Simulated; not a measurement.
# HfSi2N2: one candidate of a structure search, part 2 of 3

Where does this trial cell of HfSi2N2 go when cell and atoms are let free?

DFT PBE, scalar-relativistic, plane waves, PAW. Earlier steps stand in the parts before.

## (3) Coarse relaxation

input.yaml

```yaml
crystal:
  lattice:
    - [3.42374852, 0.0, 0.0]
    - [-1.71187426, 2.9650532, 0.0]
    - [0.0, 0.0, 6.01615158]
  atoms:
    - { symbol: Hf, position: [0.0, 0.0, 0.5] }
    - { symbol: Si, position: [0.66666667, 0.33333333, 0.12911201] }
    - { symbol: Si, position: [0.33333333, 0.66666667, 0.87088799] }
    - { symbol: "N", position: [0.66666667, 0.33333333, 0.77465302] }
    - { symbol: "N", position: [0.33333333, 0.66666667, 0.22534698] }
basis:
  ecutwfc: 420
kpoints:
  mp_grid: { grid: [6, 6, 4] }
hamiltonian:
  xc: pbe
scf:
  occupations: { method: gaussian, width: 0.1 }
  lower_state_search: "off"
output:
  forces: true
  stress: true
  eigenvalues: true
relax:
  adjacent_minimum: "off"
  f_tol: 0.04
  max_steps: 70
  cell: { stress_tol: 0.4 }
```

On the command line:

```sh
$ dft run input.yaml --threads 1 --pin off --max-ram 2560MiB --backend cpu --events-out ev --progress --plain --runs-dir out
```

The program printed:

```text
Warning: RAYON_NUM_THREADS=1 ignored (pool sized by the plan → 1); use --threads N
Engine: dft, x86_64-unknown-linux-gnu
Pseudopotentials: kind: paw
Pseudopotential: Hf, paw, valence charge 26, recommended cutoff 420 eV (normal), Hf.paw
Pseudopotential: Si, paw, valence charge 4, recommended cutoff 420 eV (normal), Si.paw
Pseudopotential: N, paw, valence charge 5, recommended cutoff 420 eV (normal), N.paw
Functional definition: PBE
  parameter kappa = 0.804
  parameter beta = 0.06672455060314922
  exchange = pbe_x(kappa = kappa, mu = beta*pi^2/3)
  correlation = pbe_c(beta = beta)
Crystal: 5 atoms, lattice volume = 61.074 Å³
Basis set: ecut = 420 eV, 1173 PW (Γ), exchange–correlation on 48×48×90 points (8 copies of the dense FFT grid, shifted against one another)
Bands: 27, of which v1, the nominal top of the filled ones, is band 22 counted from 1 (21 counted from 0)
Symmetry: 12 space group operations
Space group: P-3m1 (ITA 164), of the structure as read, at distance tolerance 3.9e-5 Å
k-points: 24 of 144
Non-local potential: Hf, projectors of the file, l = 0: 3, l = 1: 2, l = 2: 2, l = 3: 3
Non-local potential: Si, projectors of the file, l = 0: 2, l = 1: 2, l = 2: 2
Non-local potential: N, projectors of the file, l = 0: 2, l = 1: 2, l = 2: 1
PAW form: soft (Blöchl's): semilocal exchange-correlation on the pseudo side does not see the compensation charge
PAW one-centre angular grid: Hf, 590 points (default); XC on 64 Gauss nodes
PAW one-centre angular grid: Si, 110 points (default); XC on 64 Gauss nodes
PAW one-centre angular grid: N, 110 points (default); XC on 64 Gauss nodes
Initial density: superposition of atomic densities (neutral atoms: chi_scale 0, normalization atom), corrected by the library's trained network
Initial wavefunctions: pseudopotential atomic-orbital guess
Functional: x = pbe(κ = 0.804, μ = 0.2195149727645171), c = pbe(β = 0.06672455060314922)
SCF iter   1: F=—  HF=-17757.398882 eV  |F-HF|=—  |Δ(HF+E_count)|=         —  Δρ=9.34e-3  dr2=1.97e-1  ethr=1.77e-3  ⟨swp⟩=5.1  Hψ=2626  notcnv=0
preconditioner: auto → Resta (q_TF=auto, 2.583 Å⁻¹)  ε∞=7.2  [insulator: Δε(μ)=0.136 eV  Ē_g=11.449 eV  σ=0.100 eV  W_gap=0.53  n_scr=22 (ndim 8)  ℏωp=28.5 eV  f_vac=0.000  D(μ)=1.44/eV (n_scr^D=2)  ε∞_Penn≈7.2]
SCF iter   2: F=—  HF=-17757.374723 eV  |F-HF|=—  |Δ(HF+E_count)|=   2.42e-2  Δρ=4.49e-3  dr2=2.79e-2  ethr=4.48e-4  ⟨swp⟩=1.0  Hψ=840  notcnv=0
preconditioner: auto → Kerker (q_TF=auto, 2.583 Å⁻¹)  [metal: Δε(μ)=0.072 eV  Ē_g=11.418 eV  σ=0.100 eV  W_gap=0.39  n_scr=22 (ndim 8)  ℏωp=28.5 eV  f_vac=0.000  D(μ)=1.60/eV (n_scr^D=10)]
SCF iter   3: F=—  HF=-17757.370665 eV  |F-HF|=—  |Δ(HF+E_count)|=   4.06e-3  Δρ=1.14e-3  dr2=7.44e-4  ethr=6.33e-5  ⟨swp⟩=2.0  Hψ=736  notcnv=0  defer=2
SCF iter   4: F=—  HF=-17757.370588 eV  |F-HF|=—  |Δ(HF+E_count)|=   7.70e-5  Δρ=6.45e-4  dr2=2.86e-4  ethr=1.69e-6  ⟨swp⟩=2.0  Hψ=1124  notcnv=0  defer=2
SCF iter   5: F=—  HF=-17757.370465 eV  |F-HF|=—  |Δ(HF+E_count)|=   1.22e-4  Δρ=1.93e-4  dr2=2.47e-5  ethr=6.51e-7  ⟨swp⟩=2.0  Hψ=1162  notcnv=0  defer=2
SCF iter   6: F=—  HF=-17757.370442 eV  |F-HF|=—  |Δ(HF+E_count)|=   2.29e-5  Δρ=3.91e-5  dr2=9.32e-7  ethr=5.62e-8  ⟨swp⟩=2.0  Hψ=1169  notcnv=0  defer=3
SCF iter   7: F=—  HF=-17757.370442 eV  |F-HF|=—  |Δ(HF+E_count)|=   3.75e-7  Δρ=1.11e-5  dr2=1.13e-7  ethr=2.27e-10  ⟨swp⟩=6.4  Hψ=2823  notcnv=0
SCF iter   8: F=-17757.370442 eV  HF=-17757.370442 eV  |F-HF|=1.42e-8  |Δ(HF+E_count)|=   3.81e-9  Δρ=3.58e-6  dr2=1.03e-8  ethr=2.27e-10  ⟨swp⟩=4.1  Hψ=2121  notcnv=0
SCF 1 converged in 8 iterations: F = -17757.370442 eV  dr2 = 1.03e-8
relax step   1: F+E_penalty+E_count = -17757.37044179 eV  Δ(F+E_penalty+E_count) = +0.000e0 eV  max|allowed force component| = 2.280e0 eV/Å  Δτ_max = 0.0000 Å  P = +3.137 GPa  Ω = 61.074 Å³  (8 SCF iters, dr2 threshold 1.00e-7 eV, accepted)
[... from here on, the SCF cycles and remarks between the steps are left out ...]
relax step   2: F+E_penalty+E_count = -17757.63815811 eV  Δ(F+E_penalty+E_count) = -2.677e-1 eV  max|allowed force component| = 1.843e0 eV/Å  Δτ_max = 0.0749 Å  P = +3.449 GPa  Ω = 60.833 Å³  energy of the carried Pulay correction = +4.227e-4 eV  (7 SCF iters, dr2 threshold 5.00e-7 eV, accepted)
relax step   3: F+E_penalty+E_count = -17758.29670486 eV  Δ(F+E_penalty+E_count) = -6.585e-1 eV  max|allowed force component| = 1.624e0 eV/Å  Δτ_max = 0.1971 Å  P = -0.646 GPa  Ω = 62.695 Å³  energy of the carried Pulay correction = -2.806e-3 eV  (8 SCF iters, dr2 threshold 5.00e-7 eV, accepted)
relax step   4: F+E_penalty+E_count = -17758.85345568 eV  Δ(F+E_penalty+E_count) = -5.568e-1 eV  max|allowed force component| = 1.279e0 eV/Å  Δτ_max = 0.1957 Å  P = -8.475 GPa  Ω = 65.611 Å³  energy of the carried Pulay correction = -7.670e-3 eV  (9 SCF iters, dr2 threshold 5.00e-7 eV, accepted)
relax step   5: F+E_penalty+E_count = -17759.18717896 eV  Δ(F+E_penalty+E_count) = -3.337e-1 eV  max|allowed force component| = 9.645e-1 eV/Å  Δτ_max = 0.1077 Å  P = -10.099 GPa  Ω = 65.825 Å³  energy of the carried Pulay correction = -8.018e-3 eV  (7 SCF iters, dr2 threshold 5.00e-7 eV, accepted)
relax step   6: F+E_penalty+E_count = -17760.04011536 eV  Δ(F+E_penalty+E_count) = -8.529e-1 eV  max|allowed force component| = 6.950e-1 eV/Å  Δτ_max = 0.1941 Å  P = -2.373 GPa  Ω = 62.200 Å³  energy of the carried Pulay correction = -1.956e-3 eV  (9 SCF iters, dr2 threshold 5.00e-7 eV, accepted)
relax step   7: F+E_penalty+E_count = -17760.14394929 eV  Δ(F+E_penalty+E_count) = -1.038e-1 eV  max|allowed force component| = 2.637e0 eV/Å  Δτ_max = 0.1870 Å  P = +11.193 GPa  Ω = 60.886 Å³  energy of the carried Pulay correction = +3.287e-4 eV  (9 SCF iters, dr2 threshold 5.00e-7 eV, accepted)
relax step   8: F+E_penalty+E_count = -17760.82076571 eV  Δ(F+E_penalty+E_count) = -6.768e-1 eV  max|allowed force component| = 6.328e-1 eV/Å  Δτ_max = 0.0713 Å  P = +7.442 GPa  Ω = 59.407 Å³  energy of the carried Pulay correction = +2.963e-3 eV  (9 SCF iters, dr2 threshold 5.00e-7 eV, accepted)
relax step   9: F+E_penalty+E_count = -17760.99120492 eV  Δ(F+E_penalty+E_count) = -1.704e-1 eV  max|allowed force component| = 1.385e0 eV/Å  Δτ_max = 0.0631 Å  P = +3.080 GPa  Ω = 60.379 Å³  energy of the carried Pulay correction = +1.225e-3 eV  (9 SCF iters, dr2 threshold 5.00e-7 eV, accepted)
relax step  10: F+E_penalty+E_count = -17761.17019907 eV  Δ(F+E_penalty+E_count) = -1.790e-1 eV  max|allowed force component| = 6.230e-1 eV/Å  Δτ_max = 0.0532 Å  P = +2.469 GPa  Ω = 61.174 Å³  energy of the carried Pulay correction = -1.759e-4 eV  (8 SCF iters, dr2 threshold 5.00e-7 eV, accepted)
relax step  11: F+E_penalty+E_count = -17761.21360621 eV  Δ(F+E_penalty+E_count) = -4.341e-2 eV  max|allowed force component| = 4.292e-1 eV/Å  Δτ_max = 0.0210 Å  P = +0.920 GPa  Ω = 61.367 Å³  energy of the carried Pulay correction = -5.132e-4 eV  (7 SCF iters, dr2 threshold 5.00e-7 eV, accepted)
relax step  12: F+E_penalty+E_count = -17761.36387994 eV  Δ(F+E_penalty+E_count) = -1.503e-1 eV  max|allowed force component| = 8.773e-1 eV/Å  Δτ_max = 0.0711 Å  P = -1.446 GPa  Ω = 61.281 Å³  energy of the carried Pulay correction = -3.627e-4 eV  (8 SCF iters, dr2 threshold 5.00e-7 eV, accepted)
relax step  13: F+E_penalty+E_count = -17761.58692696 eV  Δ(F+E_penalty+E_count) = -2.230e-1 eV  max|allowed force component| = 8.380e-1 eV/Å  Δτ_max = 0.0994 Å  P = +1.877 GPa  Ω = 59.871 Å³  energy of the carried Pulay correction = +2.129e-3 eV  (8 SCF iters, dr2 threshold 5.00e-7 eV, accepted)
relax step  14: F+E_penalty+E_count = -17761.63930458 eV  Δ(F+E_penalty+E_count) = -5.238e-2 eV  max|allowed force component| = 4.751e-1 eV/Å  Δτ_max = 0.0618 Å  P = -1.616 GPa  Ω = 61.032 Å³  energy of the carried Pulay correction = +7.248e-5 eV  (9 SCF iters, dr2 threshold 5.00e-7 eV, accepted)
relax step  15: F+E_penalty+E_count = -17761.65440101 eV  Δ(F+E_penalty+E_count) = -1.510e-2 eV  max|allowed force component| = 1.395e-1 eV/Å  Δτ_max = 0.0303 Å  P = -1.198 GPa  Ω = 61.158 Å³  energy of the carried Pulay correction = -1.481e-4 eV  (8 SCF iters, dr2 threshold 5.00e-7 eV, accepted)
relax step  16: F+E_penalty+E_count = -17761.65985586 eV  Δ(F+E_penalty+E_count) = -5.455e-3 eV  max|allowed force component| = 4.395e-2 eV/Å  Δτ_max = 0.0088 Å  P = +0.462 GPa  Ω = 60.655 Å³  energy of the carried Pulay correction = +7.355e-4 eV  (8 SCF iters, dr2 threshold 5.00e-7 eV, accepted)
relax step  17: F+E_penalty+E_count = -17761.66001394 eV  Δ(F+E_penalty+E_count) = -1.581e-4 eV  max|allowed force component| = 3.711e-3 eV/Å  Δτ_max = 0.0012 Å  P = +0.013 GPa  Ω = 60.756 Å³  energy of the carried Pulay correction = +5.581e-4 eV  (6 SCF iters, dr2 threshold 5.00e-7 eV, accepted)
relax step  18: F+E_penalty+E_count = -17762.08792258 eV  Δ(F+E_penalty+E_count) = -4.279e-1 eV  max|allowed force component| = 1.244e-1 eV/Å  Δτ_max = 0.0000 Å  P = +5.438 GPa  Ω = 60.756 Å³  stress off target by 1.52e1 GPa  SCF on the basis re-selected at this cell (its energy is not comparable with the rows above)  (9 SCF iters)
relax step  19: F+E_penalty+E_count = -17762.25406748 eV  Δ(F+E_penalty+E_count) = -1.661e-1 eV  max|allowed force component| = 2.648e-1 eV/Å  Δτ_max = 0.0089 Å  P = +2.379 GPa  Ω = 62.502 Å³  energy of the carried Pulay correction = -3.816e-3 eV  (7 SCF iters, dr2 threshold 5.00e-7 eV, accepted)
relax step  20: F+E_penalty+E_count = -17762.36746859 eV  Δ(F+E_penalty+E_count) = -1.134e-1 eV  max|allowed force component| = 1.738e-1 eV/Å  Δτ_max = 0.0333 Å  P = +2.195 GPa  Ω = 63.783 Å³  energy of the carried Pulay correction = -6.717e-3 eV  (8 SCF iters, dr2 threshold 5.00e-7 eV, accepted)
relax step  21: F+E_penalty+E_count = -17762.43041517 eV  Δ(F+E_penalty+E_count) = -6.295e-2 eV  max|allowed force component| = 6.879e-2 eV/Å  Δτ_max = 0.0728 Å  P = +1.042 GPa  Ω = 65.970 Å³  energy of the carried Pulay correction = -1.116e-2 eV  (8 SCF iters, dr2 threshold 5.00e-7 eV, accepted)
relax step  22: F+E_penalty+E_count = -17762.44416250 eV  Δ(F+E_penalty+E_count) = -1.375e-2 eV  max|allowed force component| = 3.914e-2 eV/Å  Δτ_max = 0.0259 Å  P = +0.370 GPa  Ω = 67.123 Å³  energy of the carried Pulay correction = -1.350e-2 eV  (7 SCF iters, dr2 threshold 5.00e-7 eV, accepted)
relax step  23: F+E_penalty+E_count = -17762.44117564 eV  Δ(F+E_penalty+E_count) = +2.987e-3 eV  max|allowed force component| = 2.755e-1 eV/Å  Δτ_max = 0.0094 Å  P = -0.161 GPa  Ω = 68.116 Å³  energy of the carried Pulay correction = -1.549e-2 eV  (6 SCF iters, dr2 threshold 5.00e-7 eV, rejected (line search))
relax step  24: F+E_penalty+E_count = -17762.44744945 eV  Δ(F+E_penalty+E_count) = -3.287e-3 eV  max|allowed force component| = 2.013e-2 eV/Å  Δτ_max = 0.0048 Å  P = +0.215 GPa  Ω = 67.403 Å³  energy of the carried Pulay correction = -1.413e-2 eV  (8 SCF iters, accepted)
relax step  25: F+E_penalty+E_count = -17762.50436358 eV  Δ(F+E_penalty+E_count) = -5.691e-2 eV  max|allowed force component| = 2.626e-2 eV/Å  Δτ_max = 0.0000 Å  P = +1.163 GPa  Ω = 67.403 Å³  stress off target by 2.52e0 GPa  SCF on the basis re-selected at this cell (its energy is not comparable with the rows above)  (7 SCF iters)
relax step  26: F+E_penalty+E_count = -17762.51717481 eV  Δ(F+E_penalty+E_count) = -1.281e-2 eV  max|allowed force component| = 3.855e-2 eV/Å  Δτ_max = 0.0254 Å  P = +0.675 GPa  Ω = 68.534 Å³  energy of the carried Pulay correction = -2.297e-3 eV  (6 SCF iters, dr2 threshold 5.00e-7 eV, accepted)
relax step  27: F+E_penalty+E_count = -17762.52629310 eV  Δ(F+E_penalty+E_count) = -9.118e-3 eV  max|allowed force component| = 3.501e-2 eV/Å  Δτ_max = 0.0346 Å  P = +0.434 GPa  Ω = 69.970 Å³  energy of the carried Pulay correction = -5.676e-3 eV  (6 SCF iters, dr2 threshold 5.00e-7 eV, accepted)
relax step  28: F+E_penalty+E_count = -17762.52691196 eV  Δ(F+E_penalty+E_count) = -6.189e-4 eV  max|allowed force component| = 1.104e-2 eV/Å  Δτ_max = 0.0338 Å  P = -0.090 GPa  Ω = 71.352 Å³  energy of the carried Pulay correction = -9.325e-3 eV  (7 SCF iters, dr2 threshold 5.00e-7 eV, accepted)
relax step  29: F+E_penalty+E_count = -17762.52605772 eV  Δ(F+E_penalty+E_count) = +8.542e-4 eV  max|allowed force component| = 1.559e-2 eV/Å  Δτ_max = 0.0164 Å  P = +0.210 GPa  Ω = 71.776 Å³  energy of the carried Pulay correction = -1.058e-2 eV  (8 SCF iters, accepted)
relax step  30: F+E_penalty+E_count = -17762.54240797 eV  Δ(F+E_penalty+E_count) = -1.635e-2 eV  max|allowed force component| = 1.258e-2 eV/Å  Δτ_max = 0.0000 Å  P = +0.338 GPa  Ω = 71.776 Å³  stress off target by 5.73e-1 GPa  SCF on the basis re-selected at this cell (its energy is not comparable with the rows above)  (6 SCF iters)
relax step  31: F+E_penalty+E_count = -17762.54260082 eV  Δ(F+E_penalty+E_count) = -1.929e-4 eV  max|allowed force component| = 1.025e-2 eV/Å  Δτ_max = 0.0318 Å  P = +0.089 GPa  Ω = 73.091 Å³  energy of the carried Pulay correction = -2.547e-3 eV  (7 SCF iters, dr2 threshold 5.00e-7 eV, accepted)
relax step  32: F+E_penalty+E_count = -17762.54141319 eV  Δ(F+E_penalty+E_count) = +1.188e-3 eV  max|allowed force component| = 2.307e-3 eV/Å  Δτ_max = 0.0214 Å  P = +0.044 GPa  Ω = 73.925 Å³  energy of the carried Pulay correction = -4.340e-3 eV  (9 SCF iters, accepted)
relax step  33: F+E_penalty+E_count = -17762.54644545 eV  Δ(F+E_penalty+E_count) = -5.032e-3 eV  max|allowed force component| = 1.923e-3 eV/Å  Δτ_max = 0.0000 Å  P = +0.072 GPa  Ω = 73.925 Å³  stress off target by 1.89e-1 GPa  SCF on the basis re-selected at this cell (its energy is not comparable with the rows above)  (5 SCF iters)
basis re-selected at this cell: Δ(F+E_penalty+E_count) = -5.032e-3 eV, ΔP = +0.028 GPa vs the last step (what re-selecting the basis moved, of the pressure what is left beyond the Pulay correction that the steps carried, after the strain that the cell walked since its last selection, with what the two solves' SCF thresholds leave and, on support functions, any second-order correction that the steps lacked; it is no measure of the basis error at this ecutwfc). This SCF's stress stands 1.89e-1 GPa from its target on what of the cell is left free (relax.cell.stress_tol is 4.00e-1 GPa) and its largest allowed force component is 1.92e-3 eV/Å (relax.f_tol is 4.00e-2 eV/Å): within both
SCF converged after 5 iterations
Free energy (F): -17762.546445 eV
Harris-Foulkes:  -17762.546445 eV  (|F-HF|=5.64e-10)
Internal energy: -17762.540042 eV  (E = F + TS)
E sigma→0 (E₀):  -17762.543244 eV
Entropy (-TS):   -0.006403 eV (-1.281 meV/atom)
Fermi energy:    10.940264 eV
--- Per-component energies (eV) ---
  E_band       = -133.152631
  E_kinetic    = 779.826919
  E_local      = -11596.655378  (includes V_loc(G=0)·N_el)
  E_nonlocal   = -1104.188640
  E_hartree    = 5463.962531
  E_xc         = -534.018763
  E_vxc        = -517.107608  (∫ρ·V_xc dr)
  E_paw        = -8208.778025  (= ΣΔE_a)
  E_vpaw       = 1377.044926  (= ΣTr[D̂ρ^β])
  E_aug_tail   = 0.000206  (compensation charges beyond the density's cutoff)
  E_ewald      = -2562.688891
  E_smearing   = -0.006403  (= −TS)
  E_closure    = 0.000000  (closes the sum)
  Σ components = -17762.546445   (vs F -17762.546445, Δ=0.00e0)
--- Forces (eV/Å), atoms counted from 1 ---
  atom   1  Hf     0.00000000    -0.00000000     0.00000000
  atom   2  Si     0.00000000     0.00000000    -0.00099956
  atom   3  Si    -0.00000000    -0.00000000     0.00099956
  atom   4  N      0.00000000     0.00000000     0.00192258
  atom   5  N     -0.00000000    -0.00000000    -0.00192258
  max |Σ_I F_I| component: 5.55e-17 eV/Å
--- Stress (GPa, compression-positive) ---
        0.012949       0.000000      -0.000000
        0.000000       0.012949      -0.000000
       -0.000000      -0.000000       0.189249
  P = ⅓ Tr σ = 0.0717 GPa (0.717 kbar)
--- Band table (eV; the first three rows and the last of 24) ---
  k-point 0: bands = ["-50.6727", "-19.5690", "-18.6599", "-18.6599", "-7.3351", "-7.2872", "-0.6298", "-0.6231", "-0.5779", "-0.5779", "-0.5514", "-0.5514", "-0.4464", "2.7398", "4.0452", "6.4771", "7.4841", "7.4841", "7.4909", "7.4909", "9.8190", "10.2516", "12.8656", "12.8656", "15.1833", "15.6479", "16.0784"]
[... 3 lines left out ...]
--- Relaxed structure (29 steps of the walk, 28 accepted, 4 SCFs on fresh bases) ---
  F+E_penalty+E_count = -17762.54644545 eV   max|allowed force component| = 1.923e-3 eV/Å   (the final SCF, on the basis selected at the relaxed cell)
  cell:  # Å, volume = 73.9246 Å³
    - [2.9045615301854344, -8.93010774795454e-34, -2.7348454978110778e-33]
    - [-1.4522807650927172, 2.5154240719955876, -1.7265961093998e-32]
    - [-4.8056231207724965e-33, -3.7807504348118306e-32, 10.11805466304974]
  atoms:
    - { symbol: Hf, position: [1.0902993614530715e-33, -9.2451639318259e-34, 0.5] }
    - { symbol: Si, position: [0.6666666666666666, 0.33333333333333326, 0.24308422454805975] }
    - { symbol: Si, position: [0.33333333333333326, 0.6666666666666665, 0.7569157754519401] }
    - { symbol: N, position: [0.6666666666666666, 0.33333333333333326, 0.8162076702993366] }
    - { symbol: N, position: [0.33333333333333326, 0.6666666666666665, 0.18379232970066334] }
```

Run time: 4.2 min. Hardware: 1 thread of Intel Xeon at 2.50GHz (Skylake/Cascade Lake), shared host; peak memory 0.41 GiB.

The steps of the relaxation:

```
step  energy from step 1 (eV/cell)  largest force component (eV/Å)  pressure (GPa)  volume (Å³)
   1                        0.0000                          2.2798            3.14        61.07
   2                       -0.2677                          1.8433            3.45        60.83
   3                       -0.9263                          1.6241           -0.65        62.70
   4                       -1.4830                          1.2789           -8.48        65.61
   5                       -1.8167                          0.9645          -10.10        65.82
   6                       -2.6697                          0.6950           -2.37        62.20
   7                       -2.7735                          2.6371           11.19        60.89
   8                       -3.4503                          0.6328            7.44        59.41
   9                       -3.6208                          1.3850            3.08        60.38
  10                       -3.7998                          0.6230            2.47        61.17
  11                       -3.8432                          0.4292            0.92        61.37
  12                       -3.9934                          0.8773           -1.45        61.28
  13                       -4.2165                          0.8380            1.88        59.87
  14                       -4.2689                          0.4751           -1.62        61.03
  15                       -4.2840                          0.1395           -1.20        61.16
  16                       -4.2894                          0.0440            0.46        60.66
  17                       -4.2896                          0.0037            0.01        60.76
  18                       -4.7175                          0.1244            5.44        60.76
  19                       -4.8836                          0.2648            2.38        62.50
  20                       -4.9970                          0.1738            2.20        63.78
  21                       -5.0600                          0.0688            1.04        65.97
  22                       -5.0737                          0.0391            0.37        67.12
  23                       -5.0707                          0.2755           -0.16        68.12
  24                       -5.0770                          0.0201            0.22        67.40
  25                       -5.1339                          0.0263            1.16        67.40
  26                       -5.1467                          0.0385            0.68        68.53
  27                       -5.1559                          0.0350            0.43        69.97
  28                       -5.1565                          0.0110           -0.09        71.35
  29                       -5.1556                          0.0156            0.21        71.78
  30                       -5.1720                          0.0126            0.34        71.78
  31                       -5.1722                          0.0103            0.09        73.09
  32                       -5.1710                          0.0023            0.04        73.92
  33                       -5.1760                          0.0019            0.07        73.92
```

Step 1 is the start. Steps 18, 25, 30, 33 each repeat the geometry before them on a plane-wave basis chosen anew, so the energy can jump there without any move. Step 23 was tried and not accepted. The walk judges its steps with a correction for the finite basis (Pulay term) that this column leaves out, so accepted steps can climb here and lower ones be refused.

|  | before | after | change |
| --- | --- | --- | --- |
| a (Å) | 3.424 | 2.905 | -15.2 % |
| b (Å) | 3.424 | 2.905 | -15.2 % |
| c (Å) | 6.016 | 10.118 | +68.2 % |
| volume (Å³/atom) | 12.21 | 14.78 | +21.0 % |
| shortest distance (Å) | 2.060 | 1.781 | -13.5 % |
| space group (0.01 Å) | P-3m1 | P-3m1 | same |

The end holds layers, chains or molecules that no bond joins, and this functional has no dispersion term, so the space between them comes out too large.

Forces and stress were held to the start's 12 operations: a distortion of lower symmetry was not tested.

(Continued in part 3 of 3.)
